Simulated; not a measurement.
# BGeO+ (quintet): one geometry, many settings

Aim: run BGeO+ (quintet) at one geometry under a spread of methods and options, and see what each costs and gives.

Method: the settings change from run to run; program: unnamed code, Gaussian basis.

32 further runs of the same task are left out: 6 for a known fault of the program, 11 that didn't finish, 15 set aside as unsound or not needed.

## (1) The system

The geometry is a PBE0/def2-TZVP stationary point (not a proven minimum) of the parent state, kept for this charge and spin. No spin-orbit coupling is included. The filled d shell of Ge may be among the frozen orbitals whatever the setting's name suggests; the logs give the count.

3 atoms, charge 1, spin multiplicity 5.

Atoms are counted from 1 here; the program's logs count them from 0.

Bond lengths: B1–Ge2 1.875 Å, Ge2–O3 1.621 Å. Angles: B1–Ge2–O3 180.0°.

## (2) HF/cc-pVDZ

The input, in.yaml:

```yaml
crystal:
  periodic: [false, false, false]
  atoms:
    - {symbol: B, position_ang: [0.000000, 0.000000, 1.790400]}
    - {symbol: Ge, position_ang: [0.000000, 0.000000, -0.084500]}
    - {symbol: O, position_ang: [0.000000, 0.000000, -1.705900]}
basis:
  gaussian: {orbitals: cc-pVDZ}
total_charge: 1
magnetization: {spin_polarized: false, initial_magnetization: 4}
hamiltonian: {xc: hf}
output: {orbitals: {seedname: orbitals}}
```

Run with:

```sh
> dft run in.yaml --threads 1 --pin off --events-out ev --progress --plain --max-ram 2393MiB
```

The log of the run:

```text
Functional definition: HF
  name "HF"
  cite "Fock, Z. Phys. 61, 126 (1930) doi:10.1007/BF01340294"
  parent pbe
  exchange = exact_x
  correlation = 0
589 factors; integrals over basis functions are off by at most 1.1e-3 eV
mean field evaluation 1: about -59163.0790 eV, gradient 3.3e1 eV
mean field evaluation 2: about -59163.1372 eV, gradient 3.3e1 eV
mean field evaluation 4: about -59167.1619 eV, gradient 4.5e0 eV
mean field evaluation 8: about -59167.5635 eV, gradient 8.0e-1 eV
mean field evaluation 16: about -59121.4281 eV, gradient 1.7e2 eV
mean field evaluation 32: about -59158.5683 eV, gradient 3.4e1 eV
mean field evaluation 64: about -59159.7687 eV, gradient 1.1e1 eV
mean field -59167.57822884 eV, -2174.3683946850 hartree, gradient 8.8e-5 eV, S^2 6.000000; 1 other end points of the search recorded, 0 dependent functions left out
reference -59167.57822884 eV, -2174.3683946850 hartree; 24, 20 occupied and 31, 35 virtual orbitals, 589 factors
Total energy: -59167.57822884 eV, -2174.3683946850 hartree
```

Run time: 1.5 s. Hardware: 1 thread of Arm Neoverse V2, shared host.

## (3) NEVPT2(6,6)/STO-3G

in.yaml, as its differences from that of step 2:

```diff
@@ -7,6 +7,6 @@
 basis:
-  gaussian: {orbitals: cc-pVDZ}
+  gaussian: {orbitals: STO-3G}
 total_charge: 1
 magnetization: {spin_polarized: false, initial_magnetization: 4}
-hamiltonian: {xc: hf}
-output: {orbitals: {seedname: orbitals}}
+correlation: {method: sc_nevpt2, electrons: valence, active_space: {window: {electrons: 6, orbitals: 6}, states: [{multiplicity: 5, weights: [1, 1, 1, 0.5]}], root: 0}}
+scf: {lower_state_search: full}
```

Launched as before.

The log of the run:

```text
Functional definition: HF
  name "HF"
  cite "Fock, Z. Phys. 61, 126 (1930) doi:10.1007/BF01340294"
  parent pbe
  exchange = exact_x
  correlation = 0
395 factors; integrals over basis functions are off by at most 4.2e-8 eV
mean field evaluation 1: about -58487.0355 eV, gradient 2.2e1 eV
mean field evaluation 2: about -58487.0786 eV, gradient 2.2e1 eV
mean field evaluation 4: about -58491.3869 eV, gradient 4.9e0 eV
mean field evaluation 8: about -58491.9967 eV, gradient 3.6e-1 eV
mean field evaluation 16: about -58492.0369 eV, gradient 2.7e-5 eV
mean field evaluation 32: about -58488.7988 eV, gradient 9.1e0 eV
mean field evaluation 64: about -58491.8698 eV, gradient 2.2e0 eV
mean field evaluation 96: about -58491.8537 eV, gradient 3.0e0 eV
mean field evaluation 128: about -58434.8348 eV, gradient 1.1e2 eV
mean field evaluation 160: about -58442.5076 eV, gradient 9.4e1 eV
mean field evaluation 192: about -58453.9565 eV, gradient 5.5e1 eV
mean field evaluation 224: about -58488.1618 eV, gradient 2.5e1 eV
mean field -58492.03694711 eV, -2149.5427104795 hartree, gradient 2.3e-6 eV, S^2 6.000000; 15 other end points of the search recorded, 0 dependent functions left out
reference -58492.03694711 eV, -2149.5427104795 hartree; 24, 20 occupied and 4, 8 virtual orbitals, 395 factors
state -58492.16699173 eV, -2149.5474895311 hartree
state -58491.89545746 eV, -2149.5375108311 hartree
state -58489.64508939 eV, -2149.4548113296 hartree
state -58489.04842207 eV, -2149.4328842101 hartree
state -58492.16699173 eV, -2149.5474895311 hartree; corrected -58494.18819033 eV, -2149.6217672100 hartree
state -58491.89545746 eV, -2149.5375108311 hartree; corrected -58493.92247435 eV, -2149.6120023277 hartree
state -58489.64508939 eV, -2149.4548113296 hartree; corrected -58491.16842476 eV, -2149.5107928719 hartree
state -58489.04842207 eV, -2149.4328842101 hartree; corrected -58490.42470975 eV, -2149.4834618493 hartree
Total energy: -58494.18819033 eV, -2149.6217672100 hartree
```

Run time: 2.2 s. Hardware: 1 thread of Arm Neoverse V2, shared host.

From the report: 14 determinants; active occupations (of the averaged states) 1.56, 1.42, 1.00, 1.00, 0.58, 0.43.

## (4) CCSD(T) on ROHF/cc-pVDZ

The input, in.yaml:

```yaml
crystal:
  periodic: [false, false, false]
  atoms:
    - {symbol: B, position_ang: [0.000000, 0.000000, 1.790400]}
    - {symbol: Ge, position_ang: [0.000000, 0.000000, -0.084500]}
    - {symbol: O, position_ang: [0.000000, 0.000000, -1.705900]}
basis:
  gaussian: {orbitals: cc-pVDZ, fitting: {mean_field: def2-universal-jkfit}}
total_charge: 1
magnetization: {spin_polarized: false, initial_magnetization: 4}
correlation: {method: ccsd_t, electrons: valence}
```

Launched as before.

The log of the run:

```text
Functional definition: HF
  name "HF"
  cite "Fock, Z. Phys. 61, 126 (1930) doi:10.1007/BF01340294"
  parent pbe
  exchange = exact_x
  correlation = 0
418 factors; integrals over basis functions are off by at most 9.0e-2 eV
mean field evaluation 1: about -59163.1194 eV, gradient 3.3e1 eV
mean field evaluation 2: about -59162.0888 eV, gradient 3.6e1 eV
mean field evaluation 4: about -59167.4982 eV, gradient 2.0e0 eV
mean field evaluation 8: about -59167.5754 eV, gradient 5.6e-3 eV
mean field evaluation 16: about -59167.5741 eV, gradient 1.5e-1 eV
mean field evaluation 32: about -59167.5614 eV, gradient 1.3e0 eV
mean field evaluation 64: about -59165.5859 eV, gradient 3.2e-2 eV
mean field evaluation 96: about -59164.4002 eV, gradient 4.1e-2 eV
mean field evaluation 128: about -59164.4269 eV, gradient 7.9e-4 eV
mean field evaluation 160: about -59162.5436 eV, gradient 4.4e-3 eV
mean field evaluation 192: about -59162.6855 eV, gradient 3.8e-1 eV
mean field evaluation 224: about -59164.4216 eV, gradient 3.9e-1 eV
mean field evaluation 256: about -59164.2819 eV, gradient 1.0e-3 eV
mean field evaluation 288: about -59159.9586 eV, gradient 8.7e0 eV
mean field evaluation 320: about -59163.9875 eV, gradient 4.6e-2 eV
mean field evaluation 352: about -59164.4269 eV, gradient 2.1e-2 eV
mean field evaluation 384: about -59164.4269 eV, gradient 4.3e-4 eV
mean field -59167.57536040 eV, -2174.3682892716 hartree, gradient 1.4e-6 eV, S^2 6.000000; 9 other end points of the search recorded, 0 dependent functions left out
mean field evaluation 416: about -59166.2623 eV, gradient 3.4e0 eV
determinant -59167.57536040 eV, -2174.3682892716 hartree, with singles and doubles -59175.24839977 eV, -2174.6502682677 hartree
determinant -59165.58600751 eV, -2174.2951819016 hartree, with singles and doubles -59173.43949893 eV, -2174.5837923877 hartree
determinant -59164.42694273 eV, -2174.2525870566 hartree, with singles and doubles -59172.07550568 eV, -2174.5336665604 hartree
determinant -59164.40023175 eV, -2174.2516054462 hartree, with singles and doubles -59171.74098714 eV, -2174.5213732307 hartree
determinant -59164.28193153 eV, -2174.2472579931 hartree, with singles and doubles -59171.90482947 eV, -2174.5273943253 hartree
11 core orbitals not correlated: weight in the atoms' cores, before any rotation towards them, 1.000 or more for the frozen orbitals, at most 0.000 for the correlated occupied ones
reference -59167.57536040 eV, -2174.3682892716 hartree; 13, 9 occupied and 31, 35 virtual orbitals, 418 factors
second order -6.80544224 eV of doubles, -0.10247973 eV of singles
cycle   1  -7.67420229 eV  change   -1.2e-3 eV  update   1.5e-3
cycle   2  -7.67443135 eV  change   -2.3e-4 eV  update   1.1e-3
cycle   3  -7.67474987 eV  change   -3.2e-4 eV  update   6.2e-4
cycle   4  -7.67500084 eV  change   -2.5e-4 eV  update   2.3e-4
cycle   5  -7.67535244 eV  change   -3.5e-4 eV  update   7.6e-5
cycle   6  -7.67544150 eV  change   -8.9e-5 eV  update   3.7e-5
cycle   7  -7.67542054 eV  change    2.1e-5 eV  update   2.0e-5
cycle   8  -7.67539903 eV  change    2.2e-5 eV  update   9.2e-6
perturbative correction -0.27284841 eV, -0.0100269943 hartree
Total energy: -59175.52360784 eV, -2174.6603819778 hartree
```

Wall time 11 s (1 thread of Arm Neoverse V2, shared host).

From the report: correlation -7.9482 eV; T1 0.021; largest double amplitude 0.09.

## (5) CASSCF(6,5)/cc-pVDZ

The input, in.yaml:

```yaml
crystal:
  periodic: [false, false, false]
  atoms:
    - {symbol: B, position_ang: [0.000000, 0.000000, 1.790400]}
    - {symbol: Ge, position_ang: [0.000000, 0.000000, -0.084500]}
    - {symbol: O, position_ang: [0.000000, 0.000000, -1.705900]}
basis:
  gaussian: {orbitals: cc-pVDZ}
total_charge: 1
magnetization: {spin_polarized: false, initial_magnetization: 4}
correlation: {active_space: {window: {electrons: 6, orbitals: 5}, states: [{multiplicity: 5, weights: [1, 1, 1, 1]}]}}
accuracy: high
output: {forces: true}
```

The command is unchanged.

The log of the run:

```text
Functional definition: HF
  name "HF"
  cite "Fock, Z. Phys. 61, 126 (1930) doi:10.1007/BF01340294"
  parent pbe
  exchange = exact_x
  correlation = 0
1068 factors; integrals over basis functions are off by at most 4.4e-9 eV
mean field evaluation 1: about -59163.0700 eV, gradient 3.3e1 eV
mean field evaluation 2: about -59163.1322 eV, gradient 3.3e1 eV
mean field evaluation 4: about -59167.1604 eV, gradient 4.5e0 eV
mean field evaluation 8: about -59167.5634 eV, gradient 8.2e-1 eV
mean field evaluation 16: about -59167.5785 eV, gradient 6.1e-9 eV
mean field evaluation 32: about -59167.5785 eV, gradient 3.2e-8 eV
mean field evaluation 64: about -59163.1332 eV, gradient 3.3e1 eV
mean field -59167.57852785 eV, -2174.3684056732 hartree, gradient 5.5e-8 eV, S^2 6.000000; 6 other end points of the search recorded, 0 dependent functions left out
reference -59167.57852785 eV, -2174.3684056732 hartree; 24, 20 occupied and 31, 35 virtual orbitals, 1068 factors
state -59166.37946844 eV, -2174.3243410528 hartree
state -59166.37946844 eV, -2174.3243410527 hartree
state -59159.56732282 eV, -2174.0739993185 hartree
state -59159.56732281 eV, -2174.0739993183 hartree
the calculation of the forces begins
Total energy: -59162.97339563 eV, -2174.1991701856 hartree
Atom 0 at     0.000000     0.000000     1.790400 Å, force    -0.000000    -0.000000    -1.474521 eV/Å
Atom 1 at     0.000000     0.000000    -0.084500 Å, force     0.000000     0.000000    11.639402 eV/Å
Atom 2 at     0.000000     0.000000    -1.705900 Å, force    -0.000000    -0.000000   -10.164880 eV/Å
Dipole moment:    -0.000000    -0.000000     0.064061 e Å
```

Wall time 6.5 s (1 thread of Arm Neoverse V2, shared host).

From the report: 5 determinants; active occupations (of the averaged states) 1.25, 1.25, 1.25, 1.25, 1.00.

## (6) HF/cc-pVDZ

The input, in.yaml:

```yaml
crystal:
  periodic: [false, false, false]
  atoms:
    - {symbol: B, position_ang: [0.000000, 0.000000, 1.790400]}
    - {symbol: Ge, position_ang: [0.000000, 0.000000, -0.084500]}
    - {symbol: O, position_ang: [0.000000, 0.000000, -1.705900]}
basis:
  gaussian: {orbitals: cc-pVDZ}
total_charge: 1
magnetization: {spin_polarized: true, initial_magnetization: 4}
hamiltonian: {xc: hf}
accuracy: high
output: {orbitals: {seedname: orbitals}}
```

Launched as before.

The log of the run:

```text
Functional definition: HF
  name "HF"
  cite "Fock, Z. Phys. 61, 126 (1930) doi:10.1007/BF01340294"
  parent pbe
  exchange = exact_x
  correlation = 0
1068 factors; integrals over basis functions are off by at most 4.4e-9 eV
mean field evaluation 1: about -59162.9886 eV, gradient 2.7e1 eV
mean field evaluation 2: about -59163.0649 eV, gradient 2.6e1 eV
mean field evaluation 4: about -59167.4130 eV, gradient 3.3e0 eV
mean field evaluation 8: about -59167.7420 eV, gradient 4.1e-1 eV
mean field evaluation 16: about -59167.7493 eV, gradient 3.5e-6 eV
mean field evaluation 32: about -59167.2299 eV, gradient 2.4e0 eV
mean field evaluation 64: about -59167.3443 eV, gradient 2.3e0 eV
mean field evaluation 96: about -59159.6640 eV, gradient 4.1e0 eV
mean field evaluation 128: about -59167.7461 eV, gradient 2.4e-1 eV
mean field evaluation 160: about -59147.1064 eV, gradient 3.8e1 eV
mean field -59167.74928545 eV, -2174.3746808992 hartree, gradient 9.3e-8 eV, S^2 6.018650; 1 other end points of the search recorded, 0 dependent functions left out
reference -59167.74928545 eV, -2174.3746808992 hartree; 24, 20 occupied and 31, 35 virtual orbitals, 1068 factors
Total energy: -59167.74928545 eV, -2174.3746808992 hartree
```

It took 3.5 s on 1 thread of Arm Neoverse V2, shared host.

From the report: ⟨S²⟩ of the determinant 6.019 (pure quintet: 6.00).

## (7) CCSD(T) on UHF/STO-3G

in.yaml, as its differences from that of step 6:

```diff
@@ -7,7 +7,6 @@
 basis:
-  gaussian: {orbitals: cc-pVDZ}
+  gaussian: {orbitals: STO-3G}
 total_charge: 1
 magnetization: {spin_polarized: true, initial_magnetization: 4}
-hamiltonian: {xc: hf}
-accuracy: high
-output: {orbitals: {seedname: orbitals}}
+correlation: {method: ccsd_t, electrons: outside_noble_gas}
+output: {forces: true}
```

Same command.

The log of the run:

```text
Functional definition: HF
  name "HF"
  cite "Fock, Z. Phys. 61, 126 (1930) doi:10.1007/BF01340294"
  parent pbe
  exchange = exact_x
  correlation = 0
312 factors; integrals over basis functions are off by at most 6.1e-5 eV
mean field evaluation 1: about -58487.9232 eV, gradient 1.6e1 eV
mean field evaluation 2: about -58487.9672 eV, gradient 1.6e1 eV
mean field evaluation 4: about -58491.7246 eV, gradient 3.3e0 eV
mean field evaluation 8: about -58492.0816 eV, gradient 2.7e-1 eV
mean field evaluation 16: about -58492.1053 eV, gradient 1.2e-6 eV
mean field evaluation 32: about -58492.1053 eV, gradient 6.8e-3 eV
mean field evaluation 64: about -58491.9281 eV, gradient 6.5e-1 eV
mean field evaluation 96: about -58491.3875 eV, gradient 3.3e0 eV
mean field evaluation 128: about -58489.5804 eV, gradient 1.7e-3 eV
mean field evaluation 160: about -58486.8928 eV, gradient 3.3e-2 eV
mean field evaluation 192: about -58489.8479 eV, gradient 2.3e-2 eV
mean field evaluation 224: about -58489.0592 eV, gradient 1.1e-2 eV
mean field evaluation 256: about -58488.4316 eV, gradient 3.4e-2 eV
mean field evaluation 288: about -58489.5803 eV, gradient 1.7e-2 eV
mean field evaluation 320: about -58489.0598 eV, gradient 4.4e-2 eV
mean field evaluation 352: about -58487.9387 eV, gradient 3.4e-2 eV
mean field evaluation 384: about -58485.3963 eV, gradient 1.3e1 eV
mean field evaluation 416: about -58485.9689 eV, gradient 3.9e0 eV
mean field evaluation 448: about -58487.6637 eV, gradient 1.2e-1 eV
mean field -58492.10528522 eV, -2149.5452218588 hartree, gradient 1.8e-6 eV, S^2 6.011970; 11 other end points of the search recorded, 0 dependent functions left out
determinant -58492.10528522 eV, -2149.5452218588 hartree, with singles and doubles -58494.67680941 eV, -2149.6397236298 hartree
determinant -58489.84212192 eV, -2149.4620521415 hartree, with singles and doubles -58492.68118121 eV, -2149.5663856461 hartree
determinant -58489.58036991 eV, -2149.4524329326 hartree, with singles and doubles -58491.49279186 eV, -2149.5227131430 hartree
determinant -58489.05736384 eV, -2149.4332128141 hartree, with singles and doubles -58490.75466558 eV, -2149.4955875025 hartree
16 core orbitals not correlated, not the lowest: weight in the atoms' cores, before any rotation towards them, 0.836 or more for the frozen orbitals, at most 0.095 for the correlated occupied ones
reference -58492.10528522 eV, -2149.5452218588 hartree; 8, 4 occupied and 4, 8 virtual orbitals, 312 factors
second order -1.80831515 eV of doubles, -0.00000000 eV of singles
cycle   1  -2.57291389 eV  change   -1.4e-3 eV  update   3.1e-3
cycle   2  -2.57435589 eV  change   -1.4e-3 eV  update   2.3e-3
cycle   3  -2.57585738 eV  change   -1.5e-3 eV  update   1.7e-3
cycle   4  -2.57686353 eV  change   -1.0e-3 eV  update   8.3e-4
cycle   5  -2.57830891 eV  change   -1.4e-3 eV  update   4.7e-4
cycle   6  -2.57865781 eV  change   -3.5e-4 eV  update   2.8e-4
cycle   7  -2.57838884 eV  change    2.7e-4 eV  update   1.4e-4
cycle   8  -2.57820895 eV  change    1.8e-4 eV  update   5.2e-5
cycle   9  -2.57819318 eV  change    1.6e-5 eV  update   2.0e-5
cycle  10  -2.57819031 eV  change    2.9e-6 eV  update   1.1e-5
cycle  11  -2.57819286 eV  change   -2.5e-6 eV  update   7.1e-6
cycle  12  -2.57819193 eV  change    9.3e-7 eV  update   4.6e-6
cycle  13  -2.57819240 eV  change   -4.7e-7 eV  update   2.1e-6
cycle  14  -2.57819270 eV  change   -3.0e-7 eV  update   9.3e-7
cycle  15  -2.57819333 eV  change   -6.3e-7 eV  update   6.1e-7
cycle  16  -2.57819337 eV  change   -4.0e-8 eV  update   3.5e-7
perturbative correction -0.15675808 eV, -0.0057607531 hartree
the calculation of the forces begins
Total energy: -58494.84023667 eV, -2149.6457294709 hartree
Atom 0 at     0.000000     0.000000     1.790400 Å, force     0.000000     0.000000    -1.788007 eV/Å
Atom 1 at     0.000000     0.000000    -0.084500 Å, force     0.000000     0.000000     7.294278 eV/Å
Atom 2 at     0.000000     0.000000    -1.705900 Å, force    -0.000000    -0.000000    -5.506272 eV/Å
Dipole moment:     0.000000    -0.000000     0.340144 e Å
```

Run time: 2.2 s. Hardware: 1 thread of Arm Neoverse V2, shared host.

From the report: ⟨S²⟩ of the determinant 6.012 (pure quintet: 6.00); correlation -2.7350 eV; T1 0.041; largest double amplitude 0.16.

## (8) CCSD(T) on UHF/def2-SVP

in.yaml, as its differences from that of step 7:

```diff
@@ -7,6 +7,7 @@
 basis:
-  gaussian: {orbitals: STO-3G}
+  gaussian: {orbitals: def2-SVP}
 total_charge: 1
 magnetization: {spin_polarized: true, initial_magnetization: 4}
-correlation: {method: ccsd_t, electrons: outside_noble_gas}
+correlation: {method: ccsd_t, electrons: valence}
+scf: {lower_state_search: off}
 output: {forces: true}
```

Same command.

The log of the run:

```text
Functional definition: HF
  name "HF"
  cite "Fock, Z. Phys. 61, 126 (1930) doi:10.1007/BF01340294"
  parent pbe
  exchange = exact_x
  correlation = 0
these checks for a lower state are left out or cut short: starts, cluster_reference, orbital_swaps, neighbouring_geometries, increment
586 factors; integrals over basis functions are off by at most 1.1e-3 eV
mean field evaluation 1: about -59154.2000 eV, gradient 2.7e1 eV
mean field evaluation 2: about -59154.2547 eV, gradient 2.6e1 eV
mean field evaluation 4: about -59158.6533 eV, gradient 3.4e0 eV
mean field evaluation 8: about -59158.9727 eV, gradient 4.6e-1 eV
mean field evaluation 16: about -59158.9805 eV, gradient 1.7e-6 eV
mean field -59158.98051949 eV, -2174.0524346941 hartree, gradient 1.9e-6 eV, S^2 6.017662; 0 other end points of the search recorded, 0 dependent functions left out
11 core orbitals not correlated: weight in the atoms' cores, before any rotation towards them, 1.000 or more for the frozen orbitals, at most 0.000 for the correlated occupied ones
reference -59158.98051949 eV, -2174.0524346941 hartree; 13, 9 occupied and 36, 40 virtual orbitals, 586 factors
second order -9.85561771 eV of doubles, -0.00000000 eV of singles
cycle   1  -9.88602475 eV  change   -3.0e-2 eV  update   9.4e-2
cycle   2  -10.23988249 eV  change   -3.5e-1 eV  update   3.3e-2
cycle   3  -10.33024129 eV  change   -9.0e-2 eV  update   2.1e-2
cycle   4  -10.32414844 eV  change    6.1e-3 eV  update   7.0e-3
cycle   5  -10.32720748 eV  change   -3.1e-3 eV  update   3.7e-3
cycle   6  -10.32884100 eV  change   -1.6e-3 eV  update   1.5e-3
cycle   7  -10.32906549 eV  change   -2.2e-4 eV  update   6.7e-4
cycle   8  -10.32928218 eV  change   -2.2e-4 eV  update   2.8e-4
cycle   9  -10.32933049 eV  change   -4.8e-5 eV  update   1.4e-4
cycle  10  -10.32928942 eV  change    4.1e-5 eV  update   6.8e-5
cycle  11  -10.32931740 eV  change   -2.8e-5 eV  update   3.1e-5
cycle  12  -10.32931071 eV  change    6.7e-6 eV  update   1.3e-5
cycle  13  -10.32931951 eV  change   -8.8e-6 eV  update   5.9e-6
cycle  14  -10.32932206 eV  change   -2.5e-6 eV  update   3.0e-6
cycle  15  -10.32932159 eV  change    4.6e-7 eV  update   1.2e-6
cycle  16  -10.32932196 eV  change   -3.6e-7 eV  update   6.0e-7
perturbative correction -0.34488887 eV, -0.0126744323 hartree
the calculation of the forces begins
Total energy: -59169.65473032 eV, -2174.4447047069 hartree
Atom 0 at     0.000000     0.000000     1.790400 Å, force     0.000000     0.000000     0.374135 eV/Å
Atom 1 at     0.000000     0.000000    -0.084500 Å, force    -0.000000    -0.000000     6.197255 eV/Å
Atom 2 at     0.000000     0.000000    -1.705900 Å, force     0.000000     0.000000    -6.571390 eV/Å
Dipole moment:     0.000000    -0.000000     0.408616 e Å
Checks for a lower state left out: starts, cluster_reference, orbital_swaps, neighbouring_geometries, increment
```

It took 18 s on 1 thread of Arm Neoverse V2, shared host; peak memory 0.26 GiB.

From the report: ⟨S²⟩ of the determinant 6.018 (pure quintet: 6.00); correlation -10.6742 eV; T1 0.018; largest double amplitude 0.09.

(Continued in part 2 of 2.)
